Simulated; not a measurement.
# In2GaAs3: a In vacancy, part 2 of 3

What does a In vacancy do to the electrons of In2GaAs3 (I-4m2 host)? The defect is relaxed in a supercell and its densities are compared with the perfect crystal's.

DFT PBE, scalar-relativistic, plane waves, PAW.

## 4. The neutral defect

input.yaml reads:

```yaml
crystal:
  lattice:
    - [6.420552, -2.140184, -9.060064]
    - [-2.140184, 6.420552, -9.060064]
    - [8.560736, 8.560736, 0.0]
  atoms:
    - { symbol: In, position: [0.1641982454, 0.1627690536, 0.1672659652] }
    - { symbol: In, position: [0.4193206108, 0.9056457886, 0.4117158672] }
    - { symbol: In, position: [0.9081072414, 0.4257716643, 0.4086875802] }
    - { symbol: In, position: [0.1641479279, 0.1642932083, 0.6679925944] }
    - { symbol: In, position: [0.6640750957, 0.661479854, 0.6677858478] }
    - { symbol: In, position: [0.9055561588, 0.4166125639, 0.9224487672] }
    - { symbol: In, position: [0.4269072465, 0.9058973933, 0.9260254337] }
    - { symbol: In, position: [0.5926499255, 0.072026354, 0.078076857] }
    - { symbol: In, position: [0.0755781338, 0.5909704372, 0.0878063775] }
    - { symbol: In, position: [0.339007187, 0.3353034914, 0.3308842732] }
    - { symbol: In, position: [0.8407635258, 0.8321830401, 0.3270177822] }
    - { symbol: In, position: [0.0872228302, 0.5878166527, 0.5818376632] }
    - { symbol: In, position: [0.5879412598, 0.0862577524, 0.5819385199] }
    - { symbol: In, position: [0.8250388663, 0.8375615492, 0.8434231885] }
    - { symbol: In, position: [0.3371475734, 0.3391623194, 0.8320866896] }
    - { symbol: Ga, position: [0.0009650002, 7.2814e-06, -0.0005039013] }
    - { symbol: Ga, position: [0.5009325099, 0.4995011943, 0.0030581767] }
    - { symbol: Ga, position: [0.7466042415, 0.2584942507, 0.2462568384] }
    - { symbol: Ga, position: [0.258300826, 0.7485956267, 0.2488117343] }
    - { symbol: Ga, position: [0.5004764748, 0.5073808346, 0.4919091586] }
    - { symbol: Ga, position: [-0.0013181426, 0.0025146982, 0.4992442947] }
    - { symbol: Ga, position: [0.249164227, 0.7516826801, 0.7495393314] }
    - { symbol: Ga, position: [0.7494683647, 0.251276117, 0.7488494447] }
    - { symbol: As, position: [0.1219654847, 0.3782004961, -6.83173e-05] }
    - { symbol: As, position: [0.6353892885, 0.8359125659, 0.0313595398], spin: 0.2 }
    - { symbol: As, position: [0.8458992492, 0.6382794244, 0.2371067753], spin: 0.2 }
    - { symbol: As, position: [0.3781313191, 0.1231629949, 0.2477495462] }
    - { symbol: As, position: [0.6274821529, 0.8738040167, 0.4986446976] }
    - { symbol: As, position: [0.1235212262, 0.3768800631, 0.497316135] }
    - { symbol: As, position: [0.3785383352, 0.122095338, 0.7536983299] }
    - { symbol: As, position: [0.8749644619, 0.6264676788, 0.7509507671] }
    - { symbol: As, position: [0.2962694247, 0.5496517311, 0.1634982813] }
    - { symbol: As, position: [0.8006349769, 0.0522099015, 0.1617104753] }
    - { symbol: As, position: [0.0535021278, 0.7997707367, 0.4114260711] }
    - { symbol: As, position: [0.5505049452, 0.2998986814, 0.4136087986] }
    - { symbol: As, position: [0.8000268486, 0.0472035214, 0.6662823826] }
    - { symbol: As, position: [0.3019455934, 0.5517387292, 0.6607672661] }
    - { symbol: As, position: [0.5523418626, 0.2958816352, 0.9151075107] }
    - { symbol: As, position: [0.0485679583, 0.7999556318, 0.9125852511] }
    - { symbol: As, position: [0.2027281947, 0.9491054825, 0.0864796824] }
    - { symbol: As, position: [0.6923167494, 0.4688461225, 0.0935547697], spin: 0.2 }
    - { symbol: As, position: [0.9479057805, 0.2042290845, 0.3358792887] }
    - { symbol: As, position: [0.4714923004, 0.6955346842, 0.318425064], spin: 0.2 }
    - { symbol: As, position: [0.70013645, 0.4498371181, 0.5845172144] }
    - { symbol: As, position: [0.2024774726, 0.94990883, 0.5844889679] }
    - { symbol: As, position: [0.4506550394, 0.699533591, 0.8382602146] }
    - { symbol: As, position: [0.9493457948, 0.2015194647, 0.8371602092] }
magnetization:
  spin_polarized: true
basis:
  ecutwfc: 420
  fft_grid_basis: typed
kpoints:
  mp_grid: { grid: [1, 1, 1] }
hamiltonian:
  xc: pbe
  pseudopotentials: { kind: paw }
scf:
  occupations: { method: gaussian, width: 0.05 }
output:
  forces: true
  stress: false
  eigenvalues: true
  bader: true
  write_density: true
  volumetric_format: npy
  populations: true
```

On the command line:

```console
> dft run input.yaml --threads 8 --pin off --max-ram 16384MiB --backend cpu --events-out ev --progress --plain --runs-dir out
```

Standard output:

```text
Warning: RAYON_NUM_THREADS=8 ignored (pool sized by the plan → 8); use --threads N
Engine: dft, x86_64-unknown-linux-gnu
Pseudopotentials: kind: paw
Pseudopotential: In, paw, valence charge 13, recommended cutoff 420 eV (normal), In.paw
Pseudopotential: Ga, paw, valence charge 13, recommended cutoff 420 eV (normal), Ga.paw
Pseudopotential: As, paw, valence charge 15, recommended cutoff 420 eV (normal), As.paw
Functional definition: PBE
  parameter kappa = 0.804
  parameter beta = 0.06672455060314922
  exchange = pbe_x(kappa = kappa, mu = beta*pi^2/3)
  correlation = pbe_c(beta = beta)
Crystal: 47 atoms, lattice volume = 1327.955 Å³
Basis set: ecut = 420 eV, 25897 PW (Γ), exchange–correlation on 160×160×162 points (8 copies of the dense FFT grid, shifted against one another)
Bands: 396, of which v1, the nominal top of the filled ones, is band 330 counted from 1 (329 counted from 0)
Symmetry: 1 space group operations
Space group: P1 (ITA 1), of the structure as read, at distance tolerance 1.1e-4 Å
Magnetic group: BNS 1.1 (UNI 1), of the structure as read, at distance tolerance 1.1e-4 Å
k-points: 1
Non-local potential: In, projectors of the file, l = 0: 2, l = 1: 2, l = 2: 2, l = 3: 2
Non-local potential: Ga, projectors of the file, l = 0: 2, l = 1: 2, l = 2: 3, l = 3: 1
Non-local potential: As, projectors of the file, l = 0: 2, l = 1: 2, l = 2: 3, l = 3: 1
PAW form: soft (Blöchl's): semilocal exchange-correlation on the pseudo side does not see the compensation charge
PAW one-centre angular grid: In, 590 points (default); XC on 64 Gauss nodes
PAW one-centre angular grid: Ga, 590 points (default); XC on 64 Gauss nodes
PAW one-centre angular grid: As, 590 points (default); XC on 64 Gauss nodes
Initial density: superposition of atomic densities (chi_scale 0.1, normalization cell)
Starting moments: Σ|m| = 0.8 μB on 4 of 47 sites
Initial wavefunctions: pseudopotential atomic-orbital guess
Functional: x = pbe(κ = 0.804, μ = 0.2195149727645171), c = pbe(β = 0.06672455060314922)
iter 1 solved again at ethr=2.54e-3 eV; its pass at ethr=3.10e-3 eV (dr2=1.68e1 eV) is discarded
SCF iter   1: F=—  HF=-230790.750359 eV  |F-HF|=—  |Δ(HF+E_count)|=         —  Δρ=1.50e-2 (↑1.50e-2 ↓1.50e-2)  dr2=1.68e1  dr2_m=1.95e-1  M=0.325 μB ∫|m|=0.353 μB  β_m=0.30  ethr=2.54e-3  ⟨swp⟩=2.0  Hψ=3790  notcnv=0
preconditioner: auto → Kerker (q_TF=auto, 2.428 Å⁻¹)  [metal: Δε(μ)=0.020 eV  Ē_g=13.192 eV  σ=0.050 eV  W_gap=0.22  n_scr=332 (ndim 8)  ℏωp=20.9 eV  f_vac=0.017  D(μ)=34.17/eV (n_scr^D=212)]
spin=Collinear: Kerker preconditioning applied to the charge; magnetization (m = ρ↑ − ρ↓) channel mixes plain (no charge-response kernel on spin).
SCF iter   2: F=—  HF=-230788.757044 eV  |F-HF|=—  |Δ(HF+E_count)|=    1.99e0  Δρ=1.16e-2 (↑1.16e-2 ↓1.15e-2)  dr2=9.59e0  dr2_m=9.65e-2  M=0.289 μB ∫|m|=0.328 μB  β_m=0.30  ethr=2.54e-3  ⟨swp⟩=2.0  Hψ=848  notcnv=0
[... 6 lines left out ...]
spin-set hold released at iteration 7 (site moments contracting): the magnetisation degrees of freedom join the quasi-Newton model from the next iteration; the mixer history was flushed
[... 2 lines left out ...]
spin=Collinear: Resta preconditioning applied to the charge; magnetization (m = ρ↑ − ρ↓) channel mixes plain (no charge-response kernel on spin).
[... 16 lines left out ...]
SCF iter  25: F=—  HF=-230786.755557 eV  |F-HF|=—  |Δ(HF+E_count)|=   4.57e-9  Δρ=6.76e-7 (↑5.23e-7 ↓6.76e-7)  dr2=3.31e-8  dr2_m=2.83e-9  M=-0.002 μB ∫|m|=0.002 μB  β_m=0.72  ethr=9.58e-12  ⟨swp⟩=2.0  Hψ=2133  notcnv=0
SCF iter  26: F=—  HF=-230786.755557 eV  |F-HF|=—  |Δ(HF+E_count)|=   1.69e-8  Δρ=5.73e-7 (↑5.73e-7 ↓2.67e-7)  dr2=2.72e-8  dr2_m=1.17e-9  M=-0.001 μB ∫|m|=0.001 μB  β_m=0.58  ethr=5.03e-12  ⟨swp⟩=3.0  Hψ=2046  notcnv=0
SCF iter  27: F=-230786.755557 eV  HF=-230786.755557 eV  |F-HF|=1.48e-9  |Δ(HF+E_count)|=   2.91e-9  Δρ=2.15e-7 (↑2.05e-7 ↓2.15e-7)  dr2=5.79e-10  dr2_m=4.70e-10  M=-0.001 μB ∫|m|=0.001 μB  ethr=4.13e-12  ⟨swp⟩=3.0  Hψ=1930  notcnv=0
SCF 1 converged in 27 iterations: F = -230786.755557 eV  dr2 = 5.79e-10
WARN: the starting moments were not kept: the SCF closed with an absolute magnetisation of 7.2e-4 μB, where they sum to 0.8 μB in size (4 sites). That is at most 0.1 of that sum. Measured as dr2_m measures the in/out step, that magnetisation stands 6.2e-9 eV from none, at or under the dr2_threshold of 1.0e-7 eV: it is no larger than a step whose dr2_m would equal this threshold. The system may hold no moment; this SCF shows only that its start led to no more than that. To try another start: raise the starting moments (crystal.atoms[].spin, magnetization.per_species, magnetization.initial_magnetization, or on a non-collinear deck that types none of these the spinor_matrix: blocks that start its atoms; where the total moment is fixed, keep their sum and leave initial_magnetization as it is; typed ones take the place of any that the run laid by itself, positive ones on a crystal's lanthanoids without a Hubbard term where scf.initial_density.shell_occupations: [] is typed) or, if the notice of its spin-set hold's release reads "site moments contracting" or "site moments show no strong build", lengthen the hold (scf.mixing.spin_hold: { on: { confirm: 4 } }). Each may lead to a state that holds a moment. A second SCF, from the converged charge density, with the starting moments and any scf.initial_density.shell_occupations laid on it anew, would have followed, and was not run: the deck does not ask for one (magnetization.retry_lost_moments is false, the default). To let it run, set magnetization.retry_lost_moments: true and run the deck again, where that key's refused combinations let it; where memory then withholds it, that run's warning says so.
SCF converged after 27 iterations
Magnetization: -0.0005 μB (329.4997 up, 329.5003 down)
Absolute magnetization: 0.0007 μB (∫|ρ↑−ρ↓|, with the PAW one-centre terms)
Spin contamination: 0.0000 ħ² per cell (⟨S²⟩ above its minimum at these occupations)
Per-site moments (μB) at R_I (Å): [(-9.044723515362905e-7, 1.0996136099511726), (-6.909665649855345e-7, 1.100007265079263), (-1.1447975963004153e-6, 1.1084346737191633), (-4.9819376071328616e-8, 1.1042687707634287), (-8.761775037952676e-7, 1.099382410198261), (-1.2002555153340582e-6, 1.099804267765586), (-2.3417023947608813e-7, 1.1109739082601373), (-2.253188713960226e-6, 1.1076010768932412), (-1.9644624803442433e-6, 1.100518476006369), (-9.094416983527975e-7, 1.0999582451679353), (-1.607930150449541e-6, 1.1015977735885203), (-1.5281162997057548e-6, 1.0989243856041127), (-1.1301868106972727e-6, 1.0985137749546086), (-3.2514884861333015e-6, 1.1050405146578028), (-1.5078790248890538e-6, 1.1039093381806562), (3.8464567018350716e-7, 1.0463848705401355), (-1.9433611798961355e-7, 1.046005774019006), (-1.209516099669239e-6, 1.0482901136890552), (-1.2057616624538161e-6, 1.048263331608648), (-2.150021862688932e-6, 1.0457550626211884), (-9.522471741673702e-8, 1.0520217315845872), (-4.475350650061627e-7, 1.0459094320335802), (-2.696368837744751e-7, 1.04719108973356), (-1.1446154940060433e-5, 1.1030100893802122), (-2.5669743760885065e-5, 1.1050405146578028), (2.1418907376853318e-7, 1.100518476006369), (-5.7689425939350335e-6, 1.0996136099511726), (-1.072477418427722e-5, 1.099382410198261), (-9.66085694164199e-7, 1.1006782166352667), (-1.0056704390886363e-5, 1.0985137749546086), (-9.75411962959684e-6, 1.0989243856041127), (-4.817736101376393e-6, 1.0512206644592863), (-8.998583258888035e-6, 1.0463848705401355), (-1.2948195553474376e-5, 1.0524692868690542), (-6.998404303085035e-6, 1.0482901136890552), (-1.2215811859307916e-5, 1.0479710451025894), (-1.4089582968151624e-5, 1.0459094320335802), (-1.20951593072259e-5, 1.0481856579825952), (-1.005664956362079e-5, 1.0473082456859346), (-2.79918462430619e-6, 1.048263331608648), (-2.0092836970827257e-5, 1.046005774019006), (-7.766880851730382e-6, 1.052405857365014), (-5.0596785618921305e-5, 1.0457550626211884), (-4.831239932130129e-6, 1.04719108973356), (-1.570208163187314e-5, 1.0478783498082278), (-7.0875065330063775e-6, 1.0528217576333063), (-5.8141477024907484e-6, 1.0479846260465973)]
Free energy (F): -230786.755557 eV
Harris-Foulkes:  -230786.755557 eV  (|F-HF|=1.48e-9)
Internal energy: -230786.715380 eV  (E = F + TS)
E sigma→0 (E₀):  -230786.735469 eV
Entropy (-TS):   -0.040177 eV (-0.855 meV/atom)
Fermi energy:    6.897069 eV
--- Per-component energies (eV) ---
  E_band       = -8099.243597
  E_kinetic    = 7009.753375
  E_local      = -85660.713356  (includes V_loc(G=0)·N_el)
  E_nonlocal   = -7196.527396
  E_hartree    = 41921.017305
  E_xc         = -5663.438425
  E_vxc        = -3827.610643  (∫ρ·V_xc dr)
  E_paw        = -122274.997957  (= ΣΔE_a)
  E_vpaw       = -2266.179335  (= ΣTr[D̂ρ^β])
  E_aug_tail   = -0.000253  (compensation charges beyond the density's cutoff)
  E_ewald      = -58921.808673
  E_smearing   = -0.040177  (= −TS)
  E_closure    = 0.000000  (closes the sum)
  Σ components = -230786.755557   (vs F -230786.755557, Δ=0.00e0)
--- Forces (eV/Å), atoms counted from 1 ---
  atom   1  In    -0.00173921     0.00208213     0.00173578
  atom   2  In    -0.00270167    -0.00232053    -0.00195877
  atom   3  In    -0.00341165     0.00167605     0.00671886
  atom   4  In    -0.00216749     0.00153633     0.00474422
  atom   5  In    -0.00169373    -0.00218877     0.00244435
  atom   6  In    -0.00153849     0.00389772     0.00159957
  atom   7  In    -0.00477958     0.00137736     0.00606052
  atom   8  In    -0.00465202     0.00207274    -0.00308758
  atom   9  In    -0.00022939    -0.00224109    -0.00128781
  atom  10  In    -0.00080736    -0.00115282     0.00208738
  atom  11  In    -0.00376722     0.00268474    -0.00180933
  atom  12  In    -0.00449199    -0.00162488    -0.00064038
  atom  13  In    -0.00480633     0.00238948    -0.00171250
  atom  14  In    -0.00615683     0.00238492    -0.00382909
  atom  15  In    -0.00451646    -0.00428291     0.00019264
  atom  16  Ga    -0.00180815    -0.00198992     0.00210352
  atom  17  Ga    -0.00833068     0.00123693     0.00123578
  atom  18  Ga    -0.00146844     0.00268194    -0.00309703
  atom  19  Ga    -0.00462195    -0.00067441    -0.00012280
  atom  20  Ga    -0.00490779     0.00035387    -0.00214227
  atom  21  Ga    -0.00246152     0.00378410     0.00141126
  atom  22  Ga    -0.00624564     0.00118478     0.00188604
  atom  23  Ga    -0.00359115    -0.00176354    -0.00047183
  atom  24  As     0.00374205     0.00658191     0.00195528
  atom  25  As     0.00462090    -0.00165609     0.00534579
  atom  26  As     0.00572322     0.00018729     0.00161473
  atom  27  As     0.00388013     0.00057212    -0.00121672
  atom  28  As     0.00141512    -0.00460696     0.00147397
  atom  29  As     0.00198536     0.00097978    -0.00394079
  atom  30  As     0.00393565    -0.00001451    -0.00668876
  atom  31  As     0.00227769    -0.00245774     0.00333745
  atom  32  As     0.00102021     0.00282414    -0.00200837
  atom  33  As     0.00307690    -0.00049229     0.00028216
  atom  34  As     0.00486637    -0.00651177     0.00100368
  atom  35  As     0.00297780    -0.00025936    -0.00003741
  atom  36  As     0.00591188     0.00024735    -0.00080653
  atom  37  As     0.00386239    -0.00059403    -0.00129651
  atom  38  As     0.00398957     0.00013561    -0.00036219
  atom  39  As     0.00340463    -0.00205523    -0.00356275
  atom  40  As     0.00756447    -0.00243479    -0.00375077
  atom  41  As     0.00372092    -0.00491922    -0.00006209
  atom  42  As    -0.00100685    -0.00022860    -0.00250460
  atom  43  As     0.00210755     0.00630725     0.00699264
  atom  44  As     0.00140307    -0.00087175    -0.00368097
  atom  45  As     0.00202699    -0.00075341    -0.00277888
  atom  46  As     0.00911556     0.00117064    -0.00015136
  atom  47  As    -0.00072573    -0.00225630    -0.00121546
  max |Σ_I F_I| component: 2.08e-6 eV/Å
--- Band table (eV) ---
[... 2 lines left out ...]
--- Löwdin populations: 47 sites ---
  site symbol       q [e]    m [muB]
     0     In     12.7435    -0.0000
     1     In     12.7445     0.0000
     2     In     12.7495    -0.0000
     3     In     12.7323     0.0000
     4     In     12.7396    -0.0000
     5     In     12.7441    -0.0000
     6     In     12.7534     0.0000
     7     In     12.7583    -0.0000
     8     In     12.7517    -0.0000
     9     In     12.7340    -0.0000
    10     In     12.7556    -0.0000
    11     In     12.7320    -0.0000
    12     In     12.7303    -0.0000
    13     In     12.7619    -0.0000
    14     In     12.7332    -0.0000
    15     Ga     12.9516     0.0000
    16     Ga     12.9552     0.0000
    17     Ga     12.9564    -0.0000
    18     Ga     12.9595     0.0000
    19     Ga     12.9618    -0.0000
    20     Ga     12.9406     0.0000
    21     Ga     12.9438     0.0000
    22     Ga     12.9463     0.0000
    23     As     15.2251    -0.0000
    24     As     15.1836    -0.0000
    25     As     15.1844     0.0000
    26     As     15.2326    -0.0000
    27     As     15.2242    -0.0000
    28     As     15.2178    -0.0000
    29     As     15.2161    -0.0000
    30     As     15.2255    -0.0000
    31     As     15.1041    -0.0000
    32     As     15.0999    -0.0000
    33     As     15.0912    -0.0000
    34     As     15.1120    -0.0000
    35     As     15.1012    -0.0000
    36     As     15.0973    -0.0000
    37     As     15.0947    -0.0000
    38     As     15.1098    -0.0000
    39     As     15.1205    -0.0000
    40     As     15.0711    -0.0000
    41     As     15.1109    -0.0000
    42     As     15.0759    -0.0001
    43     As     15.1178    -0.0000
    44     As     15.0930    -0.0000
    45     As     15.1106    -0.0000
    46     As     15.1007    -0.0000
  spilling = 0.001367 (of n_electrons = 659.000000)
--- Bader charges: 47 sites ---
  site symbol  charge [e]  shift [e]    m [muB]
     0     In      0.6978     0.0016     0.0000
     1     In      0.6893     0.0014     0.0000
     2     In      0.6828     0.0012     0.0000
     3     In      0.7059     0.0014     0.0000
     4     In      0.7001     0.0016     0.0000
     5     In      0.6889     0.0014     0.0000
     6     In      0.6751     0.0012     0.0000
     7     In      0.6712     0.0012     0.0000
     8     In      0.6834     0.0014     0.0000
     9     In      0.7043     0.0017     0.0000
    10     In      0.6766     0.0013     0.0000
    11     In      0.7056     0.0016     0.0000
    12     In      0.7095     0.0016     0.0000
    13     In      0.6687     0.0012     0.0000
    14     In      0.7052     0.0015     0.0000
    15     Ga      0.6281     0.0004     0.0000
    16     Ga      0.6144     0.0005     0.0000
    17     Ga      0.6145     0.0005     0.0000
    18     Ga      0.6087     0.0005     0.0000
    19     Ga      0.6075     0.0005     0.0000
    20     Ga      0.6352     0.0005     0.0000
    21     Ga      0.6353     0.0004     0.0000
    22     Ga      0.6344     0.0004     0.0000
    23     As     -0.7075     0.0015     0.0000
    24     As     -0.5040     0.0008     0.0000
    25     As     -0.5288     0.0010     0.0000
    26     As     -0.7151     0.0016     0.0000
    27     As     -0.7078     0.0016     0.0000
    28     As     -0.6941     0.0014     0.0000
    29     As     -0.6970     0.0014     0.0000
    30     As     -0.7067     0.0016     0.0000
    31     As     -0.6513     0.0009     0.0000
    32     As     -0.6470     0.0009     0.0000
    33     As     -0.6334     0.0009     0.0000
    34     As     -0.6594     0.0010     0.0000
    35     As     -0.6464     0.0009     0.0000
    36     As     -0.6418     0.0010     0.0000
    37     As     -0.6392     0.0009     0.0000
    38     As     -0.6579     0.0009     0.0000
    39     As     -0.6681     0.0010     0.0000
    40     As     -0.4882     0.0006     0.0000
    41     As     -0.6563     0.0009     0.0000
    42     As     -0.4848     0.0006    -0.0001
    43     As     -0.6648     0.0010     0.0000
    44     As     -0.6392     0.0008     0.0000
    45     As     -0.6576     0.0009     0.0000
    46     As     -0.6460     0.0009     0.0000
  estimated error of the sums over rays = 4.8e-4 e
```

Wall time 55 s (8 threads of AMD EPYC 9R45 (Zen 5), shared host); peak memory 3.1 GiB.

Density of the defect cell less that of the perfect one in a lattice plane of the grid's cell (edges 11.31 and 11.31 Å, at 0.162 of the third edge), which holds In and As.

Ten even steps from ' ' (-10.71 e/Å³) to '@' (1.13 e/Å³):
```
@@@@@@@@@@@@@@@@@@@@@@@@@@@@@@@@@@@@@@@@@@@@@@@@
@@@@@@@@@@@@@@@@@@@@@@@@@@@@@@@@@@@@@@@@@@@@@@@@
@@@@@@@@@@@@@@@@@@@@@@@@@@@@@@@@@@@@@@@@@@@@@@@@
@@@@@@@@@@@@@@@@@@@@@@@@@@@@@@%%@@@@@@@@@@@@@@@@
@@@@@@@@@@@@@@@@@@@@@@@@@@%%%%%%%%%%@@@@@@@@@@@@
@@@@@@@@@@@@@@@@@@@@@@@@@@%%%%==--##%%@@@@@@@@@@
@@@@@@@@@@@@@@@@@@@@@@@@@@%%%%++  ==%%@@@@@@@@@@
@@@@@@@@@@@@@@%%%%@@@@@@@@@@%%%%####%%%%@@@@@@@@
@@@@@@@@@@@@@@@@##%%@@@@@@@@@@@@%%%%%%%%@@@@@@@@
@@@@@@@@@@@@@@@@%%%%@@@@@@@@@@@@@@@@@@@@@@@@@@@@
@@@@@@@@@@@@@@@@@@@@@@@@@@@@@@@@@@@@@@@@@@@@@@@@
@@@@@@@@@@@@@@@@@@@@@@@@@@@@@@@@@@@@@@@@@@@@@@@@
@@@@@@@@@@@@@@@@@@@@@@@@@@@@@@@@@@@@@@@@@@@@@@@@
@@@@@@@@@@@@@@@@@@@@@@@@@@@@@@@@@@@@@@@@@@@@@@@@
@@@@@@@@@@@@@@@@@@@@@@@@@@@@@@@@@@@@@@@@@@@@@@@@
@@@@@@%%@@@@@@@@@@@@@@@@@@@@@@@@@@@@@@@@@@@@@@@@
@@@@@@@@@@@@@@@@@@@@@@@@@@%%@@@@@@@@@@@@@@@@@@@@
@@@@@@@@@@@@@@@@@@@@@@@@@@%%%%%%@@@@@@@@@@@@@@@@
@@@@@@@@@@@@@@@@@@@@@@@@@@@@%%@@@@@@%%%%@@@@@@@@
@@@@@@@@@@@@@@@@@@@@@@@@@@@@@@@@@@@@%%%%%%@@@@@@
```
Columns run along the first of these edges and rows up along the second, over one cell in 24 and 20 even steps from the bottom left corner. Atoms in the plane (fractional): In at (0.16, 0.16), As at (0.30, 0.55), As at (0.80, 0.05).

(Continued in part 3 of 3.)
